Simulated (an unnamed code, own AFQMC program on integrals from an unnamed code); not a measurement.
# C₂H₈ClNOSi₂ (singlet): AFQMC on the coupled-cluster ladder, def2-SVP

How near does AFQMC come to the top of the ladder for C₂H₈ClNOSi₂ (singlet)?

Computed with the unnamed code, Gaussian basis, and an in-house AFQMC program on its integrals; all values are calculated. Level: def2-SVP, frozen cores.

To be run: CCSD(T) on RHF; PBE (unrestricted); CCSD(T) on RHF; r2SCAN (unrestricted); PBE0 (unrestricted); MP2 on RHF; PBE (unrestricted); r2SCAN (unrestricted); B3LYP (unrestricted); PBE0 (unrestricted); B3LYP (unrestricted); wB97M-V (unrestricted); B2PLYP (unrestricted); wB97M-V (unrestricted); B2PLYP (unrestricted); Phaseless AFQMC, CISD trial on RHF; UHF.

16 further runs of the same task are left out: 1 that didn't finish, 15 set aside as unsound or not needed.

### 1 What is computed

The geometry is a PBE0/def2-SVP stationary point (not a proven minimum).

15 atoms, charge 0, spin multiplicity 1.

Atoms are counted from 1 here; the program's logs count them from 0.

Bond lengths: C1–C2 1.338 Å, C1–H8 1.096 Å, C1–H9 1.096 Å, C2–Si3 1.852 Å, C2–H10 1.097 Å, Si3–N4 1.708 Å, Si3–Cl5 2.095 Å, Si3–O6 1.648 Å, N4–H11 1.014 Å, N4–H12 1.014 Å, O6–Si7 1.665 Å, Si7–H13 1.492 Å, Si7–H14 1.493 Å, Si7–H15 1.490 Å. Angles: C2–C1–H8 122.1°, C2–C1–H9 121.2°, H8–C1–H9 116.6°, C1–C2–Si3 122.0°, C1–C2–H10 119.0°, Si3–C2–H10 119.0°, C2–Si3–N4 110.5°, C2–Si3–Cl5 106.1°, C2–Si3–O6 114.1°, N4–Si3–Cl5 114.2°, N4–Si3–O6 106.7°, Cl5–Si3–O6 105.5°, Si3–N4–H11 118.7°, Si3–N4–H12 120.3°, H11–N4–H12 111.5°, Si3–O6–Si7 142.0°, O6–Si7–H13 110.5°, O6–Si7–H14 110.7° and more.

### 2 CCSD(T) on RHF

File in.yaml:

```yaml
crystal:
  periodic: [false, false, false]
  atoms:
    - {symbol: C, position_ang: [-2.347954, 1.319688, -0.233494]}
    - {symbol: C, position_ang: [-1.080055, 1.365586, 0.192779]}
    - {symbol: Si, position_ang: [-0.113830, -0.170235, 0.563117]}
    - {symbol: N, position_ang: [-1.163466, -1.504153, 0.757479]}
    - {symbol: Cl, position_ang: [1.042954, 0.264400, 2.255282]}
    - {symbol: O, position_ang: [0.964882, -0.585177, -0.612174]}
    - {symbol: Si, position_ang: [2.574548, -0.459730, -1.017976]}
    - {symbol: H, position_ang: [-2.923320, 2.226729, -0.450772]}
    - {symbol: H, position_ang: [-2.862178, 0.364149, -0.385756]}
    - {symbol: H, position_ang: [-0.600593, 2.342451, 0.333147]}
    - {symbol: H, position_ang: [-0.793322, -2.438384, 0.620953]}
    - {symbol: H, position_ang: [-1.880837, -1.490036, 1.473432]}
    - {symbol: H, position_ang: [3.397608, -1.381446, -0.181064]}
    - {symbol: H, position_ang: [3.058189, 0.941115, -0.834484]}
    - {symbol: H, position_ang: [2.705474, -0.845556, -2.451170]}
basis:
  gaussian: {orbitals: def2-SVP}
magnetization: {spin_polarized: false}
correlation: {method: ccsd_t, electrons: outside_noble_gas, hamiltonian_folder: ham}
```

Launch:

```sh
dft run in.yaml --threads 1 --pin off --events-out ev --progress --plain --max-ram 24576MiB --backend cuda --devices 0, --max-vram 18GiB
```

The program printed:

```text
Functional definition: HF
  name "HF"
  cite "Fock, Z. Phys. 61, 126 (1930) doi:10.1007/BF01340294"
  parent pbe
  exchange = exact_x
  correlation = 0
1465 factors; integrals over basis functions are off by at most 1.3e-3 eV
mean field evaluation 1: about -33921.2643 eV, gradient 4.5e1 eV
mean field evaluation 2: about -33921.2694 eV, gradient 4.5e1 eV
mean field evaluation 4: about -33925.8644 eV, gradient 4.4e0 eV
mean field evaluation 8: about -33925.9219 eV, gradient 1.6e-4 eV
mean field evaluation 16: about -33925.9163 eV, gradient 2.1e-1 eV
mean field -33925.92186653 eV, -1246.7546327792 hartree, gradient 1.1e-6 eV, S^2 0.000000; 0 other end points of the search recorded, 0 dependent functions left out; unrestricted orbitals would lower it
19 core orbitals not correlated: weight in the atoms' cores, before any rotation towards them, 1.000 or more for the frozen orbitals, at most 0.000 for the correlated occupied ones
reference -33925.92186653 eV, -1246.7546327792 hartree; 21, 21 occupied and 110, 110 virtual orbitals, 1465 factors
second order -25.48377638 eV of doubles, -0.00000000 eV of singles
cycle   1  -26.60199614 eV  change    -1.1e0 eV  update   1.1e-1
cycle   2  -27.29486978 eV  change   -6.9e-1 eV  update   3.5e-2
cycle   3  -27.45004170 eV  change   -1.6e-1 eV  update   1.7e-2
cycle   4  -27.44726481 eV  change    2.8e-3 eV  update   4.3e-3
cycle   5  -27.44676056 eV  change    5.0e-4 eV  update   1.7e-3
cycle   6  -27.44720809 eV  change   -4.5e-4 eV  update   5.1e-4
cycle   7  -27.44712056 eV  change    8.8e-5 eV  update   1.9e-4
cycle   8  -27.44710399 eV  change    1.7e-5 eV  update   5.4e-5
cycle   9  -27.44711784 eV  change   -1.4e-5 eV  update   2.1e-5
perturbative correction -0.76550246 eV, -0.0281316964 hartree
Total energy: -33954.13448683 eV, -1247.7914274520 hartree
```

It took 7.5 s on 1 × NVIDIA H100 80GB HBM3 with 1 thread of AMD EPYC 7R13 (Zen 3), shared host; peak host memory 0.78 GiB.

From the report: correlation -28.2126 eV; T1 0.011; largest double amplitude 0.11.

This run also writes the integrals to the folder ham.

### 3 PBE (unrestricted)

in.yaml, as its differences from that of step 2:

```diff
@@ -20,3 +20,4 @@
   gaussian: {orbitals: def2-SVP}
-magnetization: {spin_polarized: false}
-correlation: {method: ccsd_t, electrons: outside_noble_gas, hamiltonian_folder: ham}
+magnetization: {spin_polarized: true, initial_magnetization: 0}
+hamiltonian: {xc: {name: PBE}}
+output: {orbitals: {seedname: orbitals}}
```

Launch:

```sh
dft run in.yaml --threads 1 --pin off --events-out ev --progress --plain --max-ram 8192MiB --backend cpu
```

The program printed:

```text
Functional definition: PBE
  name "PBE"
  cite "Perdew, Burke & Ernzerhof, Phys. Rev. Lett. 77, 3865 (1996) doi:10.1103/PhysRevLett.77.3865"
  parent pbe
  parameter kappa = 0.804
  parameter beta = 0.06672455060314922
  exchange = pbe_x(kappa = kappa, mu = beta*pi^2/3)
  correlation = pbe_c(beta = beta)
1682 factors; their error is unknown
mean field evaluation 1: about -33972.5778 eV, gradient 6.4e1 eV
mean field evaluation 2: about -33923.2061 eV, gradient 1.2e2 eV
mean field evaluation 4: about -33989.2996 eV, gradient 1.0e1 eV
mean field evaluation 8: about -33989.7322 eV, gradient 3.5e-1 eV
mean field evaluation 16: about -33989.6206 eV, gradient 1.8e-3 eV
mean field -33989.62055928 eV, -1249.0955165613 hartree, gradient 8.2e-6 eV, S^2 0.000000; 0 other end points of the search recorded, 0 dependent functions left out
reference -33989.62060461 eV, -1249.0955182272 hartree; 40, 40 occupied and 110, 110 virtual orbitals, 1682 factors
Total energy: -33989.62060461 eV, -1249.0955182272 hartree
```

Wall time 8 s (1 thread of AMD EPYC 7R13 (Zen 3), shared host); peak memory 0.73 GiB.

From the report: ⟨S²⟩ of the determinant 0.000 (pure singlet: 0.00).

### 4 CCSD(T) on RHF

in.yaml, as its differences from that of step 3:

```diff
@@ -19,5 +19,4 @@
 basis:
-  gaussian: {orbitals: def2-SVP}
-magnetization: {spin_polarized: true, initial_magnetization: 0}
-hamiltonian: {xc: {name: PBE}}
-output: {orbitals: {seedname: orbitals}}
+  gaussian: {orbitals: def2-TZVPP}
+magnetization: {spin_polarized: false}
+correlation: {method: ccsd_t, electrons: outside_noble_gas}
```

Launch:

```sh
dft run in.yaml --threads 1 --pin off --events-out ev --progress --plain --max-ram 24576MiB --backend cuda --devices 0, --max-vram 18GiB
```

The program printed, shortened:

```text
Functional definition: HF
  name "HF"
  cite "Fock, Z. Phys. 61, 126 (1930) doi:10.1007/BF01340294"
  parent pbe
[...]
2121 factors; integrals over basis functions are off by at most 1.1e-3 eV
[...]
mean field -33942.95687999 eV, -1247.3806579773 hartree, gradient 1.6e-6 eV, S^2 0.000000; 0 other end points of the search recorded, 0 dependent functions left out
19 core orbitals not correlated: weight in the atoms' cores, before any rotation towards them, 1.000 or more for the frozen orbitals, at most 0.000 for the correlated occupied ones
reference -33942.95687999 eV, -1247.3806579773 hartree; 21, 21 occupied and 322, 322 virtual orbitals, 2121 factors
second order -32.58069333 eV of doubles, -0.00000000 eV of singles
cycle   1  -33.37115843 eV  change   -7.9e-1 eV  update   1.2e-1
[...]
cycle   9  -34.33558811 eV  change   -3.4e-5 eV  update   2.8e-5
perturbative correction -1.41499445 eV, -0.0520000867 hartree
Total energy: -33978.70746255 eV, -1248.6944676536 hartree
```

Wall time 14 s (1 × NVIDIA H100 80GB HBM3 with 1 thread of AMD EPYC 7R13 (Zen 3), shared host); peak host memory 0.84 GiB.

From the report: correlation -35.7506 eV; T1 0.011; largest double amplitude 0.06.

### 5 r2SCAN (unrestricted)

in.yaml, as its differences from that of step 4:

```diff
@@ -19,4 +19,4 @@
 basis:
-  gaussian: {orbitals: def2-TZVPP}
-magnetization: {spin_polarized: false}
-correlation: {method: ccsd_t, electrons: outside_noble_gas}
+  gaussian: {orbitals: def2-SVP}
+magnetization: {spin_polarized: true, initial_magnetization: 0}
+hamiltonian: {xc: {name: r2SCAN}}
```

Launch:

```sh
dft run in.yaml --threads 1 --pin off --events-out ev --progress --plain --max-ram 8192MiB --backend cpu
```

The program printed:

```text
Functional definition: r2SCAN
  name "r2SCAN"
  cite "Furness, Kaplan, Ning, Perdew & Sun, J. Phys. Chem. Lett. 11, 8208 (2020) doi:10.1021/acs.jpclett.0c02405"
  cite "Furness, Kaplan, Ning, Perdew & Sun, J. Phys. Chem. Lett. 11, 9248 (2020) doi:10.1021/acs.jpclett.0c03077"
  parent r2scan
  parameter k0 = 0.174
  parameter k1 = 0.065
  parameter a1 = 4.9479
  exchange = r2scan_x(k0 = k0, k1 = k1, a1 = a1)
  correlation = r2scan_c
1682 factors; their error is unknown
mean field evaluation 1: about -33991.1352 eV, gradient 5.8e1 eV
mean field evaluation 2: about -33965.3805 eV, gradient 9.5e1 eV
mean field evaluation 4: about -34004.8281 eV, gradient 5.9e0 eV
mean field evaluation 8: about -34004.9817 eV, gradient 2.3e-1 eV
mean field evaluation 16: about -34004.8687 eV, gradient 2.9e-4 eV
mean field -34004.86868025 eV, -1249.6558746714 hartree, gradient 1.4e-5 eV, S^2 0.000000; 0 other end points of the search recorded, 0 dependent functions left out
reference -34004.86869453 eV, -1249.6558751962 hartree; 40, 40 occupied and 110, 110 virtual orbitals, 1682 factors
Total energy: -34004.86869453 eV, -1249.6558751962 hartree
```

It took 17 s on 1 thread of AMD EPYC 7R13 (Zen 3), shared host; peak memory 0.73 GiB.

From the report: ⟨S²⟩ of the determinant 0.000 (pure singlet: 0.00).

### 6 PBE0 (unrestricted)

in.yaml, as its differences from that of step 5:

```diff
@@ -21,2 +21,3 @@
 magnetization: {spin_polarized: true, initial_magnetization: 0}
-hamiltonian: {xc: {name: r2SCAN}}
+hamiltonian: {xc: {name: PBE0}}
+output: {orbitals: {seedname: orbitals}}
```

The command is unchanged.

The program printed:

```text
Functional definition: PBE0
  name "PBE0"
  cite "Adamo & Barone, J. Chem. Phys. 110, 6158 (1999) doi:10.1063/1.478522"
  cite "Perdew, Burke & Ernzerhof, Phys. Rev. Lett. 77, 3865 (1996) doi:10.1103/PhysRevLett.77.3865"
  parent pbe
  parameter a = 0.25
  parameter kappa = 0.804
  parameter beta = 0.06672455060314922
  exchange = (1 - a)*pbe_x(kappa = kappa, mu = beta*pi^2/3) + a*exact_x
  correlation = pbe_c(beta = beta)
1465 factors; integrals over basis functions are off by at most 1.3e-3 eV
mean field evaluation 1: about -33982.1679 eV, gradient 5.1e1 eV
mean field evaluation 2: about -33972.4728 eV, gradient 7.0e1 eV
mean field evaluation 4: about -33992.6656 eV, gradient 2.9e0 eV
mean field evaluation 8: about -33992.8662 eV, gradient 2.2e-1 eV
mean field evaluation 16: about -33992.8664 eV, gradient 8.7e-5 eV
mean field -33992.86641170 eV, -1249.2147994376 hartree, gradient 2.2e-5 eV, S^2 0.000000; 0 other end points of the search recorded, 0 dependent functions left out
reference -33992.86644610 eV, -1249.2148007019 hartree; 40, 40 occupied and 110, 110 virtual orbitals, 1465 factors
Total energy: -33992.86644610 eV, -1249.2148007019 hartree
```

Wall time 11 s (1 thread of AMD EPYC 7R13 (Zen 3), shared host); peak memory 0.73 GiB.

From the report: ⟨S²⟩ of the determinant 0.000 (pure singlet: 0.00).

### 7 MP2 on RHF

in.yaml, as its differences from that of step 6:

```diff
@@ -19,5 +19,4 @@
 basis:
-  gaussian: {orbitals: def2-SVP}
-magnetization: {spin_polarized: true, initial_magnetization: 0}
-hamiltonian: {xc: {name: PBE0}}
-output: {orbitals: {seedname: orbitals}}
+  gaussian: {orbitals: "def2-QZVPP.json"}
+magnetization: {spin_polarized: false}
+correlation: {method: mp2, electrons: outside_noble_gas}
```

Launch:

```sh
dft run in.yaml --threads 1 --pin off --events-out ev --progress --plain --max-ram 24576MiB --backend cuda --devices 0, --max-vram 18GiB
```

The program printed:

```text
Functional definition: HF
  name "HF"
  cite "Fock, Z. Phys. 61, 126 (1930) doi:10.1007/BF01340294"
  parent pbe
  exchange = exact_x
  correlation = 0
4019 factors; integrals over basis functions are off by at most 9.5e-4 eV
mean field evaluation 1: about -33937.6370 eV, gradient 5.4e1 eV
mean field evaluation 2: about -33937.8555 eV, gradient 5.4e1 eV
mean field evaluation 4: about -33943.9945 eV, gradient 5.3e0 eV
mean field evaluation 8: about -33944.0845 eV, gradient 2.9e-1 eV
mean field evaluation 16: about -33944.0851 eV, gradient 1.3e-6 eV
mean field -33944.08508396 eV, -1247.4221187084 hartree, gradient 1.3e-6 eV, S^2 0.000000; 0 other end points of the search recorded, 0 dependent functions left out
19 core orbitals not correlated: weight in the atoms' cores, before any rotation towards them, 1.000 or more for the frozen orbitals, at most 0.000 for the correlated occupied ones
reference -33944.08508396 eV, -1247.4221187084 hartree; 21, 21 occupied and 638, 638 virtual orbitals, 4019 factors
second order -35.13624547 eV of doubles, -0.00000000 eV of singles
Total energy: -33979.22132943 eV, -1248.7133519131 hartree
```

Wall time 16 s (1 × NVIDIA H100 80GB HBM3 with 1 thread of AMD EPYC 7R13 (Zen 3), shared host); peak host memory 1.2 GiB.

### 8 PBE (unrestricted)

in.yaml, as its differences from that of step 7:

```diff
@@ -19,4 +19,5 @@
 basis:
-  gaussian: {orbitals: "def2-QZVPP.json"}
-magnetization: {spin_polarized: false}
-correlation: {method: mp2, electrons: outside_noble_gas}
+  gaussian: {orbitals: def2-TZVP}
+magnetization: {spin_polarized: true, initial_magnetization: 0}
+hamiltonian: {xc: {name: PBE}}
+output: {orbitals: {seedname: orbitals}}
```

The command is unchanged.

The program printed:

```text
Functional definition: PBE
  name "PBE"
  cite "Perdew, Burke & Ernzerhof, Phys. Rev. Lett. 77, 3865 (1996) doi:10.1103/PhysRevLett.77.3865"
  parent pbe
  parameter kappa = 0.804
  parameter beta = 0.06672455060314922
  exchange = pbe_x(kappa = kappa, mu = beta*pi^2/3)
  correlation = pbe_c(beta = beta)
1778 factors; their error is unknown
mean field evaluation 1: about -33984.6479 eV, gradient 7.5e1 eV
mean field evaluation 2: about -33911.6156 eV, gradient 1.4e2 eV
mean field evaluation 4: about -34005.6842 eV, gradient 1.6e1 eV
mean field evaluation 8: about -34006.6411 eV, gradient 2.6e-1 eV
mean field evaluation 16: about -34006.6033 eV, gradient 4.4e-3 eV
mean field -34006.60325066 eV, -1249.7196189580 hartree, gradient 2.4e-5 eV, S^2 0.000000; 0 other end points of the search recorded, 0 dependent functions left out
reference -34006.60330542 eV, -1249.7196209705 hartree; 40, 40 occupied and 243, 243 virtual orbitals, 1778 factors
Total energy: -34006.60330542 eV, -1249.7196209705 hartree
```

Run time: 3.8 s. Hardware: 1 × NVIDIA H100 80GB HBM3 with 1 thread of AMD EPYC 7R13 (Zen 3), shared host; peak host memory 0.88 GiB.

From the report: ⟨S²⟩ of the determinant 0.000 (pure singlet: 0.00).

### 9 r2SCAN (unrestricted)

in.yaml, as its differences from that of step 8:

```diff
@@ -21,3 +21,2 @@
 magnetization: {spin_polarized: true, initial_magnetization: 0}
-hamiltonian: {xc: {name: PBE}}
-output: {orbitals: {seedname: orbitals}}
+hamiltonian: {xc: {name: r2SCAN}}
```

The command is unchanged.

The program printed:

```text
Functional definition: r2SCAN
  name "r2SCAN"
  cite "Furness, Kaplan, Ning, Perdew & Sun, J. Phys. Chem. Lett. 11, 8208 (2020) doi:10.1021/acs.jpclett.0c02405"
  cite "Furness, Kaplan, Ning, Perdew & Sun, J. Phys. Chem. Lett. 11, 9248 (2020) doi:10.1021/acs.jpclett.0c03077"
  parent r2scan
  parameter k0 = 0.174
  parameter k1 = 0.065
  parameter a1 = 4.9479
  exchange = r2scan_x(k0 = k0, k1 = k1, a1 = a1)
  correlation = r2scan_c
1778 factors; their error is unknown
mean field evaluation 1: about -34003.9202 eV, gradient 6.9e1 eV
mean field evaluation 2: about -33965.7612 eV, gradient 1.1e2 eV
mean field evaluation 4: about -34021.4752 eV, gradient 9.1e0 eV
mean field evaluation 8: about -34021.8060 eV, gradient 3.0e-1 eV
mean field evaluation 16: about -34021.7692 eV, gradient 4.1e-3 eV
mean field -34021.76919209 eV, -1250.2769570260 hartree, gradient 1.8e-5 eV, S^2 0.000000; 0 other end points of the search recorded, 0 dependent functions left out
reference -34021.76921060 eV, -1250.2769577062 hartree; 40, 40 occupied and 243, 243 virtual orbitals, 1778 factors
Total energy: -34021.76921060 eV, -1250.2769577062 hartree
```

Wall time 4 s (1 × NVIDIA H100 80GB HBM3 with 1 thread of AMD EPYC 7R13 (Zen 3), shared host); peak host memory 0.96 GiB.

From the report: ⟨S²⟩ of the determinant 0.000 (pure singlet: 0.00).

### 10 B3LYP (unrestricted)

in.yaml, as its differences from that of step 9:

```diff
@@ -19,4 +19,4 @@
 basis:
-  gaussian: {orbitals: def2-TZVP}
+  gaussian: {orbitals: def2-SVP}
 magnetization: {spin_polarized: true, initial_magnetization: 0}
-hamiltonian: {xc: {name: r2SCAN}}
+hamiltonian: {xc: {name: B3LYP}}
```

Launch:

```sh
dft run in.yaml --threads 1 --pin off --events-out ev --progress --plain --max-ram 8192MiB --backend cpu
```

The program printed, shortened:

```text
Functional definition: B3LYP
  name "B3LYP"
  cite "Stephens, Devlin, Chabalowski & Frisch, J. Phys. Chem. 98, 11623 (1994) doi:10.1021/j100096a001"
  cite "Becke, Phys. Rev. A 38, 3098 (1988) doi:10.1103/PhysRevA.38.3098"
  cite "Lee, Yang & Parr, Phys. Rev. B 37, 785 (1988) doi:10.1103/PhysRevB.37.785"
  cite "Vosko, Wilk & Nusair, Can. J. Phys. 58, 1200 (1980) doi:10.1139/p80-159"
[...]
1465 factors; integrals over basis functions are off by at most 1.3e-3 eV
[...]
mean field -34011.66860686 eV, -1249.9057673650 hartree, gradient 4.6e-5 eV, S^2 0.000000; 0 other end points of the search recorded, 0 dependent functions left out
reference -34011.66893563 eV, -1249.9057794473 hartree; 40, 40 occupied and 110, 110 virtual orbitals, 1465 factors
Total energy: -34011.66893563 eV, -1249.9057794473 hartree
```

Wall time 12 s (1 thread of AMD EPYC 7R13 (Zen 3), shared host); peak memory 0.73 GiB.

From the report: ⟨S²⟩ of the determinant 0.000 (pure singlet: 0.00).

### 11 PBE0 (unrestricted)

in.yaml, as its differences from that of step 10:

```diff
@@ -19,4 +19,5 @@
 basis:
-  gaussian: {orbitals: def2-SVP}
+  gaussian: {orbitals: def2-TZVP}
 magnetization: {spin_polarized: true, initial_magnetization: 0}
-hamiltonian: {xc: {name: B3LYP}}
+hamiltonian: {xc: {name: PBE0}}
+output: {orbitals: {seedname: orbitals}}
```

Launch:

```sh
dft run in.yaml --threads 1 --pin off --events-out ev --progress --plain --max-ram 24576MiB --backend cuda --devices 0, --max-vram 18GiB
```

The program printed:

```text
Functional definition: PBE0
  name "PBE0"
  cite "Adamo & Barone, J. Chem. Phys. 110, 6158 (1999) doi:10.1063/1.478522"
  cite "Perdew, Burke & Ernzerhof, Phys. Rev. Lett. 77, 3865 (1996) doi:10.1103/PhysRevLett.77.3865"
  parent pbe
  parameter a = 0.25
  parameter kappa = 0.804
  parameter beta = 0.06672455060314922
  exchange = (1 - a)*pbe_x(kappa = kappa, mu = beta*pi^2/3) + a*exact_x
  correlation = pbe_c(beta = beta)
1822 factors; their error is unknown
mean field evaluation 1: about -33995.9946 eV, gradient 6.0e1 eV
mean field evaluation 2: about -33980.8126 eV, gradient 8.4e1 eV
mean field evaluation 4: about -34009.4684 eV, gradient 4.7e0 eV
mean field evaluation 8: about -34009.5534 eV, gradient 9.4e-2 eV
mean field evaluation 16: about -34009.6580 eV, gradient 2.8e-4 eV
mean field -34009.65799692 eV, -1249.8318788126 hartree, gradient 3.5e-5 eV, S^2 0.000000; 0 other end points of the search recorded, 0 dependent functions left out
reference -34009.65803784 eV, -1249.8318803164 hartree; 40, 40 occupied and 243, 243 virtual orbitals, 1822 factors
Total energy: -34009.65803784 eV, -1249.8318803164 hartree
```

Run time: 4.5 s. Hardware: 1 × NVIDIA H100 80GB HBM3 with 1 thread of AMD EPYC 7R13 (Zen 3), shared host; peak host memory 0.9 GiB.

From the report: ⟨S²⟩ of the determinant 0.000 (pure singlet: 0.00).

### 12 B3LYP (unrestricted)

in.yaml, as its differences from that of step 11:

```diff
@@ -21,3 +21,2 @@
 magnetization: {spin_polarized: true, initial_magnetization: 0}
-hamiltonian: {xc: {name: PBE0}}
-output: {orbitals: {seedname: orbitals}}
+hamiltonian: {xc: {name: B3LYP}}
```

Launched as before.

The program printed, shortened:

```text
Functional definition: B3LYP
  name "B3LYP"
  cite "Stephens, Devlin, Chabalowski & Frisch, J. Phys. Chem. 98, 11623 (1994) doi:10.1021/j100096a001"
  cite "Becke, Phys. Rev. A 38, 3098 (1988) doi:10.1103/PhysRevA.38.3098"
  cite "Lee, Yang & Parr, Phys. Rev. B 37, 785 (1988) doi:10.1103/PhysRevB.37.785"
  cite "Vosko, Wilk & Nusair, Can. J. Phys. 58, 1200 (1980) doi:10.1139/p80-159"
[...]
1803 factors; their error is unknown
[...]
mean field -34028.82291839 eV, -1250.5361766863 hartree, gradient 3.8e-5 eV, S^2 0.000000; 0 other end points of the search recorded, 0 dependent functions left out
reference -34028.82326974 eV, -1250.5361895980 hartree; 40, 40 occupied and 243, 243 virtual orbitals, 1803 factors
Total energy: -34028.82326974 eV, -1250.5361895980 hartree
```

Run time: 7 s. Hardware: 1 × NVIDIA H100 80GB HBM3 with 1 thread of AMD EPYC 7R13 (Zen 3), shared host; peak host memory 0.89 GiB.

From the report: ⟨S²⟩ of the determinant 0.000 (pure singlet: 0.00).

(Continued in part 2 of 2.)
